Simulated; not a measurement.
# Al: energy landscapes, part 2 of 2

This session takes Al and sets out to measure how stiffly atom 1 (Al) is held and see how energy and stress answer to the strain pattern (0, 0, 0, 0, 0, 1).

DFT r2SCAN, scalar-relativistic, plane waves, PAW. Earlier steps stand in the parts before.

## Step 6: x = -0.200 Å

Input file input.yaml:

```yaml
crystal:
  lattice:
    - [1.4040431969, -2.431874153, -4.6890806101]
    - [1.4040431969, -2.431874153, 4.6890806101]
    - [-5.6161727874, 1.0e-10, 0.0]
  atoms:
    - { symbol: Al, position: [0.9939447733, 0.7439447733, 0.1666666667] }
    - { symbol: Al, position: [0.4583333334, 0.2083333334, 0.1666666667] }
    - { symbol: Al, position: [0.9583333334, 0.7083333334, 0.6666666667] }
    - { symbol: Al, position: [0.4583333334, 0.2083333334, 0.6666666667] }
    - { symbol: Al, position: [0.0416666666, 0.2916666666, 0.3333333333] }
    - { symbol: Al, position: [0.5416666666, 0.7916666667, 0.3333333333] }
    - { symbol: Al, position: [0.0416666666, 0.2916666666, 0.8333333333] }
    - { symbol: Al, position: [0.5416666666, 0.7916666667, 0.8333333333] }
basis:
  ecutwfc: 500
kpoints:
  mp_grid: { grid: [14, 14, 14] }
hamiltonian:
  xc: r2scan
scf:
  occupations: { method: gaussian, width: 0.15 }
output:
  forces: true
  stress: true
  eigenvalues: true
  write_density: true
  write_potential: true
  elf: true
  volumetric_format: npy
```

Launch:

```bash
$ dft run input.yaml --threads 1 --pin off --max-ram 2560MiB --backend cpu --events-out ev --progress --plain --runs-dir out
```

What it wrote (excerpt; [...] marks lines left out):

```text
Warning: RAYON_NUM_THREADS=1 ignored (pool sized by the plan → 1); use --threads N
[...]
Pseudopotentials: kind: paw
Pseudopotential: Al, paw, valence charge 3, recommended cutoff 500 eV (meta_gga), Al.paw
Functional definition: r2SCAN
[...]
Crystal: 8 atoms, lattice volume = 128.085 Å³
Basis set: ecut = 500 eV, 3203 PW (Γ), exchange–correlation on 160×160×180 points (64 copies of the dense FFT grid, shifted against one another)
Bands: 20, of which v1, the nominal top of the filled ones, is band 12 counted from 1 (11 counted from 0)
Symmetry: 2 space group operations
Space group: Cm (ITA 8), of the structure as read, at distance tolerance 5.0e-5 Å
k-points: 744 of 2744 (time reversal used)
[...]
SCF iter   1: F=—  HF=-4322.828516 eV  |F-HF|=—  |Δ(HF+E_count)|=         —  Δρ=3.75e-3  dr2=1.92e-2  dr2_τ=3.79e-2  ethr=1.77e-3  ⟨swp⟩=7.0  Hψ=88791  notcnv=0  defer=14
[...]
Entropy (-TS):   -0.035175 eV (-4.397 meV/atom)
Fermi energy:    8.293180 eV
[...]
--- Forces (eV/Å), atoms counted from 1 ---
  atom   1  Al    -0.55218234     1.04594031     0.00000000
  atom   2  Al     0.34328833    -0.60468679     0.00000000
  atom   3  Al     0.30972507     0.03603438     0.00000000
  atom   4  Al    -0.18423834    -0.24667720     0.00000000
  atom   5  Al     0.04006251    -0.10460523     0.23720341
  atom   6  Al     0.04006251    -0.10460523    -0.23720341
  atom   7  Al     0.00164103    -0.01070092     0.00764096
  atom   8  Al     0.00164103    -0.01070092    -0.00764096
[...]
--- Stress (GPa, compression-positive) ---
        0.783820      -0.232673       0.000000
       -0.232673       1.227140       0.000000
        0.000000       0.000000      -0.459835
  P = ⅓ Tr σ = 0.5170 GPa (5.170 kbar)
--- Band table (eV; the first three rows and the last of 744) ---
  k-point 0: bands = ["-3.7823", "2.6645", "2.6745", "3.0030", "3.3379", "3.9591", "3.9816", "3.9907", "4.0826", "4.9365", "4.9424", "4.9754", "4.9803", "8.8852", "9.4155", "9.6597", "10.1992", "14.7493", "16.0613", "16.1407"]
[...]
```

Wall time 5 min (1 thread of Intel Xeon at 2.70GHz, shared host); peak memory 2.3 GiB.

Axes a, b and c in the maps are those of this run's conventional cell (a, b, c = 5.616, 9.378, 5.616 Å).

Density in a lattice plane of the grid's cell (edges 5.62 and 5.62 Å, at 0.125 of the third edge), which holds Al.

Ten even steps from ' ' (0.06 e/Å³) to '@' (0.27 e/Å³):
```
%%%%##**==----==****++++==++++**++--::--++##%%%%
@@%%++::      --++**++++++++++==..    ..==##@@@@
@@**::        --++**++++++**==..      ..++%%@@@@
%%==..      ::++****++++**++::      ..==%%@@@@@@
##==..  ..--**##**++++****++::..  ..==%%@@@@@@@@
##++====++**##****++++******======**%%@@@@%%%%%%
##****########****++**********##%%%%@@%%%%%%%%%%
##############**************####%%%%%%%%%%%%####
******############**********####%%%%%%%%%%####**
****######******************##%%%%##########****
****##++==----==**********####**==----==**##****
####++::      --++##****####++::    ..--**####**
##++::      ..==**########++::      ..==**######
##==..      --**##########==..      --**########
**--..  ..--**########%%**--..  ..--**########%%
##++====++############%%##++----++**##########%%
%%########################********####**####%%%%
%%%%####################**************####%%%%%%
####################****++++++++****####%%%%%%%%
######%%####****####**++====++**********##%%%%%%
```
Columns run along the first of these edges and rows up along the second, over one cell in 24 and 20 even steps from the bottom left corner. Atoms in the plane (fractional): Al at (0.70, 0.83), Al at (0.17, 0.83), Al at (0.17, 0.33), Al at (0.67, 0.33).

ELF in the same plane.

Ten even steps from ' ' (0.01) to '@' (0.70):
```
@@@@%%++::....--**######**####**==::....==##%%@@
@@%%==..      ..++##########**--        ::##@@@@
@@++..  ::..  ::**######%%##--  ..::..  --%%@@@@
%%::  ....  ..++%%%%##%%%%**..  ....  ::##@@@@@@
**::      ..**%%%%####%%%%++..      ::##@@@@@@@@
##==::::==##%%%%%%####%%%%**--::--++%%@@@@@@@@%%
%%######%%@@@@%%%%##%%%%%%%%####%%@@@@@@@@%%%%%%
%%%%%%@@@@@@@@%%%%%%%%%%%%%%%%%%@@@@@@@@@@%%%%%%
##%%%%@@@@@@%%%%%%%%%%%%##%%%%@@@@@@@@@@%%%%%%%%
##%%%%%%%%##****##%%%%####%%%%%%%%##****##%%%%##
%%%%##++--....--**%%%%%%%%%%##++--....--**##%%%%
%%##==..      ..++%%%%%%%%##==..      ..++%%%%%%
%%==    ....  ::##%%%%%%%%==    ::..  ::##%%%%%%
##::  ....  ..**%%@@@@%%##::  ....  ..**%%@@%%%%
**::      ..**%%%%%%@@%%**::      ..**%%@@%%%%%%
##==::::==##%%%%%%%%@@@@##==::::==##%%%%%%%%%%%%
%%%%####%%%%%%%%%%%%@@@@%%##**##%%%%%%%%%%%%@@@@
@@@@%%%%%%%%%%%%%%@@@@@@%%%%##%%%%%%%%%%%%@@@@@@
@@%%%%%%%%%%%%%%@@@@%%%%########%%%%%%%%@@@@@@@@
%%%%%%%%##****##%%%%%%##****##%%%%##****##%%@@@@
```
Columns run along the first of these edges and rows up along the second, over one cell in 24 and 20 even steps from the bottom left corner. Atoms in the plane (fractional): Al at (0.70, 0.83), Al at (0.17, 0.83), Al at (0.17, 0.33), Al at (0.67, 0.33).

Both are smooth fields of the valence electrons: close to the nuclei they are not physical.

Outside the cores ELF peaks at 0.71 on the Al–Al line, 1.3 Å from Al; 0.60 beside Al, off the lines to its neighbours, 1.2 Å from Al; 0.59 in the shell around Al, 1.1 Å from Al.

## Step 7: Point x = 0.500 Å

input.yaml, as its differences from that of step 6:

```diff
@@ -6,3 +6,3 @@
   atoms:
-    - { symbol: Al, position: [0.9939447733, 0.7439447733, 0.1666666667] }
+    - { symbol: Al, position: [0.8693047335, 0.6193047335, 0.1666666667] }
     - { symbol: Al, position: [0.4583333334, 0.2083333334, 0.1666666667] }
@@ -26,5 +26 @@
   eigenvalues: true
-  write_density: true
-  write_potential: true
-  elf: true
-  volumetric_format: npy
```

Launch:

```bash
$ dft run input.yaml --threads 1 --pin off --max-ram 2560MiB --backend cpu --events-out ev --progress --plain --runs-dir out
```

What it wrote (excerpt; [...] marks lines left out):

```text
Warning: RAYON_NUM_THREADS=1 ignored (pool sized by the plan → 1); use --threads N
[...]
[... 3 set-up lines as earlier in the session ...]
[...]
Crystal: 8 atoms, lattice volume = 128.085 Å³
Basis set: ecut = 500 eV, 3203 PW (Γ), exchange–correlation on 160×160×180 points (64 copies of the dense FFT grid, shifted against one another)
Bands: 20, of which v1, the nominal top of the filled ones, is band 12 counted from 1 (11 counted from 0)
[... 2 set-up lines as earlier in the session ...]
k-points: 744 of 2744 (time reversal used)
[...]
SCF iter   1: F=—  HF=-4322.123440 eV  |F-HF|=—  |Δ(HF+E_count)|=         —  Δρ=3.72e-3  dr2=1.95e-2  dr2_τ=4.13e-2  ethr=1.77e-3  ⟨swp⟩=7.0  Hψ=90919  notcnv=0  defer=13
[...]
Entropy (-TS):   -0.035411 eV (-4.426 meV/atom)
Fermi energy:    8.260288 eV
[...]
--- Forces (eV/Å), atoms counted from 1 ---
  atom   1  Al     2.11779342    -3.15636606     0.00000000
  atom   2  Al    -1.38456223     2.33902012     0.00000000
  atom   3  Al    -0.71867819    -0.11060752     0.00000000
  atom   4  Al     0.47646126     0.59262847     0.00000000
  atom   5  Al    -0.20543170     0.15926770    -0.56473674
  atom   6  Al    -0.20543170     0.15926770     0.56473674
  atom   7  Al    -0.04007875     0.00839426     0.04202709
  atom   8  Al    -0.04007875     0.00839426    -0.04202709
[...]
--- Stress (GPa, compression-positive) ---
        3.324092      -1.911767       0.000000
       -1.911767       5.355042       0.000000
        0.000000       0.000000       0.497361
  P = ⅓ Tr σ = 3.0588 GPa (30.588 kbar)
--- Band table (eV; the first three rows and the last of 744) ---
  k-point 0: bands = ["-3.8353", "2.4160", "2.5669", "2.8906", "3.1552", "3.9138", "4.0188", "4.0271", "4.3528", "4.8943", "4.9390", "4.9992", "5.0468", "8.8671", "9.4008", "9.6482", "10.2128", "14.7188", "15.7169", "15.8806"]
[...]
```

Wall time 3.9 min (1 thread of Intel Xeon at 2.70GHz, shared host); peak memory 2.3 GiB.

## Step 8: All points together

Collected from the runs (energy zero: the undisturbed cell):

```csv
x (Å),ΔE (meV/cell),force on the moved atoms (eV/Å),pressure (GPa)
-0.600,1265.4,5.160,4.5
-0.200,115.4,1.182,0.5
0.000,0.0,0.000,0.1
0.400,496.8,-2.730,1.9
0.500,820.8,-3.792,3.1
```

Not run, since symmetry makes them alike: 0.600 repeats -0.600, -0.400 repeats 0.400, 0.200 repeats -0.200. Energy, pressure and gap are the same there.

## Step 9: Zero of energy

Reference values: F = -1080.7486 eV; pressure 0.08 GPa; largest force 0.000 eV/Å; gap on the mesh none (metal). It was computed beforehand with the settings of the runs below.

## Step 10: Next: a strain scan

The cell is strained by ε times the Voigt pattern (0, 0, 0, 0, 0, 1) (xx, yy, zz, yz, xz, xy; engineering shear), with fractional coordinates fixed (clamped ions). The stress on the pattern is the sum of the stress components weighted by it, tension positive.

## Step 11: Point ε = -0.1500

Input file input.yaml:

```yaml
crystal:
  lattice:
    - [2.8080863938, -0.2106064795, 0.0]
    - [-1.5864337584, 2.5371773928, 0.0]
    - [0.0, 0.0, 4.6890806101]
  atoms:
    - { symbol: Al, position: [0.6666666667, 0.3333333333, 0.75] }
    - { symbol: Al, position: [0.3333333333, 0.6666666667, 0.25] }
basis:
  ecutwfc: 500
kpoints:
  mp_grid: { grid: [24, 24, 14] }
hamiltonian:
  xc: r2scan
scf:
  occupations: { method: gaussian, width: 0.15 }
output:
  forces: true
  stress: true
  eigenvalues: true
```

Launch:

```bash
$ dft run input.yaml --threads 1 --pin off --max-ram 2560MiB --backend cpu --events-out ev --progress --plain --runs-dir out
```

What it wrote (excerpt; [...] marks lines left out):

```text
Warning: RAYON_NUM_THREADS=1 ignored (pool sized by the plan → 1); use --threads N
[...]
[... 3 set-up lines as earlier in the session ...]
[...]
Crystal: 2 atoms, lattice volume = 31.841 Å³
Basis set: ecut = 500 eV, 811 PW (Γ), exchange–correlation on 96×96×144 points (64 copies of the dense FFT grid, shifted against one another)
Bands: 7, of which v1, the nominal top of the filled ones, is band 3 counted from 1 (2 counted from 0)
Symmetry: 4 space group operations
Space group: P21/m (ITA 11), of the structure as read, at distance tolerance 3.2e-5 Å
k-points: 2320 of 8064
[...]
SCF iter   1: F=—  HF=-1080.639617 eV  |F-HF|=—  |Δ(HF+E_count)|=         —  Δρ=3.65e-3  dr2=4.56e-3  dr2_τ=9.85e-3  ethr=1.77e-3  ⟨swp⟩=5.1  Hψ=129403  notcnv=0
[...]
SCF iter   6: F=-1080.652365 eV  HF=-1080.652365 eV  |F-HF|=2.80e-9  |Δ(HF+E_count)|=   1.26e-7  Δρ=9.23e-6  dr2=2.90e-8  dr2_τ=2.98e-11  ethr=1.67e-9  ⟨swp⟩=5.5  Hψ=75241  notcnv=0
[...]
SCF converged after 6 iterations
Free energy (F): -1080.652365 eV
[...]
E sigma→0 (E₀):  -1080.648154 eV
Entropy (-TS):   -0.008420 eV (-4.210 meV/atom)
Fermi energy:    8.321982 eV
[...]
--- Forces (eV/Å), atoms counted from 1 ---
  atom   1  Al    -0.06710471    -0.03591165     0.00000000
  atom   2  Al     0.06710471     0.03591165     0.00000000
[...]
--- Stress (GPa, compression-positive) ---
        1.802038       6.477488       0.000000
        6.477488       5.086158       0.000000
        0.000000       0.000000       0.124546
  P = ⅓ Tr σ = 2.3376 GPa (23.376 kbar)
--- Band table (eV; the first three rows and the last of 2320) ---
  k-point 0: bands = ["-3.7615", "3.0366", "3.4306", "18.0369", "18.1282", "20.7708", "22.0919"]
[...]
```

It took 47 s on 1 thread of Intel Xeon at 2.70GHz, shared host; peak memory 1.1 GiB.

## Step 12: ε = 0.1125

input.yaml, as its differences from that of step 11:

```diff
@@ -2,4 +2,4 @@
   lattice:
-    - [2.8080863938, -0.2106064795, 0.0]
-    - [-1.5864337584, 2.5371773928, 0.0]
+    - [2.8080863938, 0.1579548596, 0.0]
+    - [-1.2672502758, 2.3528967232, 0.0]
     - [0.0, 0.0, 4.6890806101]
```

Launch:

```bash
$ dft run input.yaml --threads 1 --pin off --max-ram 2560MiB --backend cpu --events-out ev --progress --plain --runs-dir out
```

What it wrote (excerpt; [...] marks lines left out):

```text
Warning: RAYON_NUM_THREADS=1 ignored (pool sized by the plan → 1); use --threads N
[...]
[... 3 set-up lines as earlier in the session ...]
[...]
Crystal: 2 atoms, lattice volume = 31.920 Å³
Basis set: ecut = 500 eV, 797 PW (Γ), exchange–correlation on 96×80×144 points (64 copies of the dense FFT grid, shifted against one another)
Bands: 7, of which v1, the nominal top of the filled ones, is band 3 counted from 1 (2 counted from 0)
[... 2 set-up lines as earlier in the session ...]
k-points: 2320 of 8064
[...]
SCF iter   1: F=—  HF=-1080.682903 eV  |F-HF|=—  |Δ(HF+E_count)|=         —  Δρ=3.71e-3  dr2=4.72e-3  dr2_τ=9.62e-3  ethr=1.77e-3  ⟨swp⟩=5.1  Hψ=128964  notcnv=0
[...]
SCF iter   6: F=-1080.695494 eV  HF=-1080.695494 eV  |F-HF|=2.65e-9  |Δ(HF+E_count)|=   1.11e-7  Δρ=1.01e-5  dr2=3.40e-8  dr2_τ=3.58e-11  ethr=1.67e-9  ⟨swp⟩=5.5  Hψ=74649  notcnv=0
[...]
SCF converged after 6 iterations
Free energy (F): -1080.695494 eV
[...]
E sigma→0 (E₀):  -1080.691058 eV
Entropy (-TS):   -0.008872 eV (-4.436 meV/atom)
Fermi energy:    8.307257 eV
[...]
--- Forces (eV/Å), atoms counted from 1 ---
  atom   1  Al     0.04429647    -0.01868371     0.00000000
  atom   2  Al    -0.04429647     0.01868371     0.00000000
[...]
--- Stress (GPa, compression-positive) ---
        1.181790      -4.768219       0.000000
       -4.768219       2.964920       0.000000
        0.000000       0.000000      -0.204659
  P = ⅓ Tr σ = 1.3140 GPa (13.140 kbar)
--- Band table (eV; the first three rows and the last of 2320) ---
  k-point 0: bands = ["-3.7660", "3.0320", "3.4278", "18.5958", "18.6698", "20.7250", "21.8445"]
[...]
```

Wall time 47 s (1 thread of Intel Xeon at 2.70GHz, shared host); peak memory 1.1 GiB.

## Step 13: Point ε = -0.0750

input.yaml, as its differences from that of step 12:

```diff
@@ -2,4 +2,4 @@
   lattice:
-    - [2.8080863938, 0.1579548596, 0.0]
-    - [-1.2672502758, 2.3528967232, 0.0]
+    - [2.8080863938, -0.1053032398, 0.0]
+    - [-1.4952384776, 2.4845257729, 0.0]
     - [0.0, 0.0, 4.6890806101]
```

Launch:

```bash
$ dft run input.yaml --threads 1 --pin off --max-ram 2560MiB --backend cpu --events-out ev --progress --plain --runs-dir out
```

What it wrote (excerpt; [...] marks lines left out):

```text
[...]
SCF converged after 6 iterations
Free energy (F): -1080.725667 eV
[...]
E sigma→0 (E₀):  -1080.721563 eV
Entropy (-TS):   -0.008208 eV (-4.104 meV/atom)
Fermi energy:    8.300396 eV
[...]
--- Forces (eV/Å), atoms counted from 1 ---
  atom   1  Al    -0.02639334    -0.00722118     0.00000000
  atom   2  Al     0.02639334     0.00722118     0.00000000
[...]
--- Stress (GPa, compression-positive) ---
        0.743011       3.024862       0.000000
        3.024862       1.519088       0.000000
        0.000000       0.000000      -0.453505
  P = ⅓ Tr σ = 0.6029 GPa (6.029 kbar)
--- Band table (eV; the first three rows and the last of 2320) ---
  k-point 0: bands = ["-3.7691", "3.0286", "3.4259", "19.1691", "19.2330", "20.6745", "21.4449"]
[...]
```

It took 45 s on 1 thread of Intel Xeon at 2.70GHz, shared host; peak memory 1.1 GiB.

## Step 14: ε = 0.0375

input.yaml, as its differences from that of step 13:

```diff
@@ -2,4 +2,4 @@
   lattice:
-    - [2.8080863938, -0.1053032398, 0.0]
-    - [-1.4952384776, 2.4845257729, 0.0]
+    - [2.8080863938, 0.0526516199, 0.0]
+    - [-1.3584455565, 2.4055483431, 0.0]
     - [0.0, 0.0, 4.6890806101]
```

Launch:

```bash
$ dft run input.yaml --threads 1 --pin off --max-ram 2560MiB --backend cpu --events-out ev --progress --plain --runs-dir out
```

What it wrote (excerpt; [...] marks lines left out):

```text
Warning: RAYON_NUM_THREADS=1 ignored (pool sized by the plan → 1); use --threads N
[...]
[... 3 set-up lines as earlier in the session ...]
[...]
Crystal: 2 atoms, lattice volume = 32.010 Å³
Basis set: ecut = 500 eV, 795 PW (Γ), exchange–correlation on 96×96×144 points (64 copies of the dense FFT grid, shifted against one another)
Bands: 7, of which v1, the nominal top of the filled ones, is band 3 counted from 1 (2 counted from 0)
[... 2 set-up lines as earlier in the session ...]
k-points: 2320 of 8064
[...]
SCF iter   1: F=—  HF=-1080.730064 eV  |F-HF|=—  |Δ(HF+E_count)|=         —  Δρ=3.75e-3  dr2=4.81e-3  dr2_τ=9.36e-3  ethr=1.77e-3  ⟨swp⟩=5.2  Hψ=128865  notcnv=0
[...]
SCF iter   6: F=-1080.742371 eV  HF=-1080.742371 eV  |F-HF|=1.38e-9  |Δ(HF+E_count)|=   8.18e-8  Δρ=9.57e-6  dr2=3.00e-8  dr2_τ=3.08e-11  ethr=1.67e-9  ⟨swp⟩=5.5  Hψ=72629  notcnv=0
[...]
SCF converged after 6 iterations
Free energy (F): -1080.742371 eV
[...]
E sigma→0 (E₀):  -1080.737925 eV
Entropy (-TS):   -0.008892 eV (-4.446 meV/atom)
Fermi energy:    8.295753 eV
[...]
--- Forces (eV/Å), atoms counted from 1 ---
  atom   1  Al     0.01255806    -0.00181855     0.00000000
  atom   2  Al    -0.01255806     0.00181855     0.00000000
[...]
--- Stress (GPa, compression-positive) ---
        0.389500      -1.510347       0.000000
       -1.510347       0.712732       0.000000
        0.000000       0.000000      -0.530029
  P = ⅓ Tr σ = 0.1907 GPa (1.907 kbar)
--- Band table (eV; the first three rows and the last of 2320) ---
  k-point 0: bands = ["-3.7710", "3.0263", "3.4250", "19.7427", "19.8101", "20.5896", "20.9443"]
[...]
```

Wall time 45 s (1 thread of Intel Xeon at 2.70GHz, shared host); peak memory 1.1 GiB.

## Step 15: Results of the scan

The scan, with free energies counted from the undisturbed cell:

```csv
ε,ΔE (meV/atom),stress on the pattern (GPa),pressure (GPa)
-0.1500,48.1,-6.48,2.3
-0.0750,11.5,-3.02,0.6
0.0000,0.0,0.00,0.1
0.0375,3.1,1.51,0.2
0.1125,26.6,4.77,1.3
```

## Step 16: What came out

This closing draws on all 2 parts.

| quantity | value |
| --- | --- |
| force constant along x, from the points at -0.200, 0 and 0.400 Å (one-atom displacement scan) | 6.21 eV/Å² |
| slope of the stress at ε = 0, from the points at -0.0750, 0 and 0.0375 (strain scan) | 40 GPa |

**Reading.** One-atom displacement scan: near the site the force constant is 6.21 eV/Å²; for the mass of Al against a rigid frame that is a vibration of about 250 cm⁻¹. The step of 0.40 Å is wide, so anharmonic terms mix in. The undisturbed cell stays the lowest of the sampled points. Strain scan: the slope of the stress at zero strain, 40 GPa, estimates C66 with clamped ions in this Cartesian frame; letting the atoms relax could not make it stiffer. The step is wide, so higher orders mix in. No sampled point lies below the undisturbed cell.
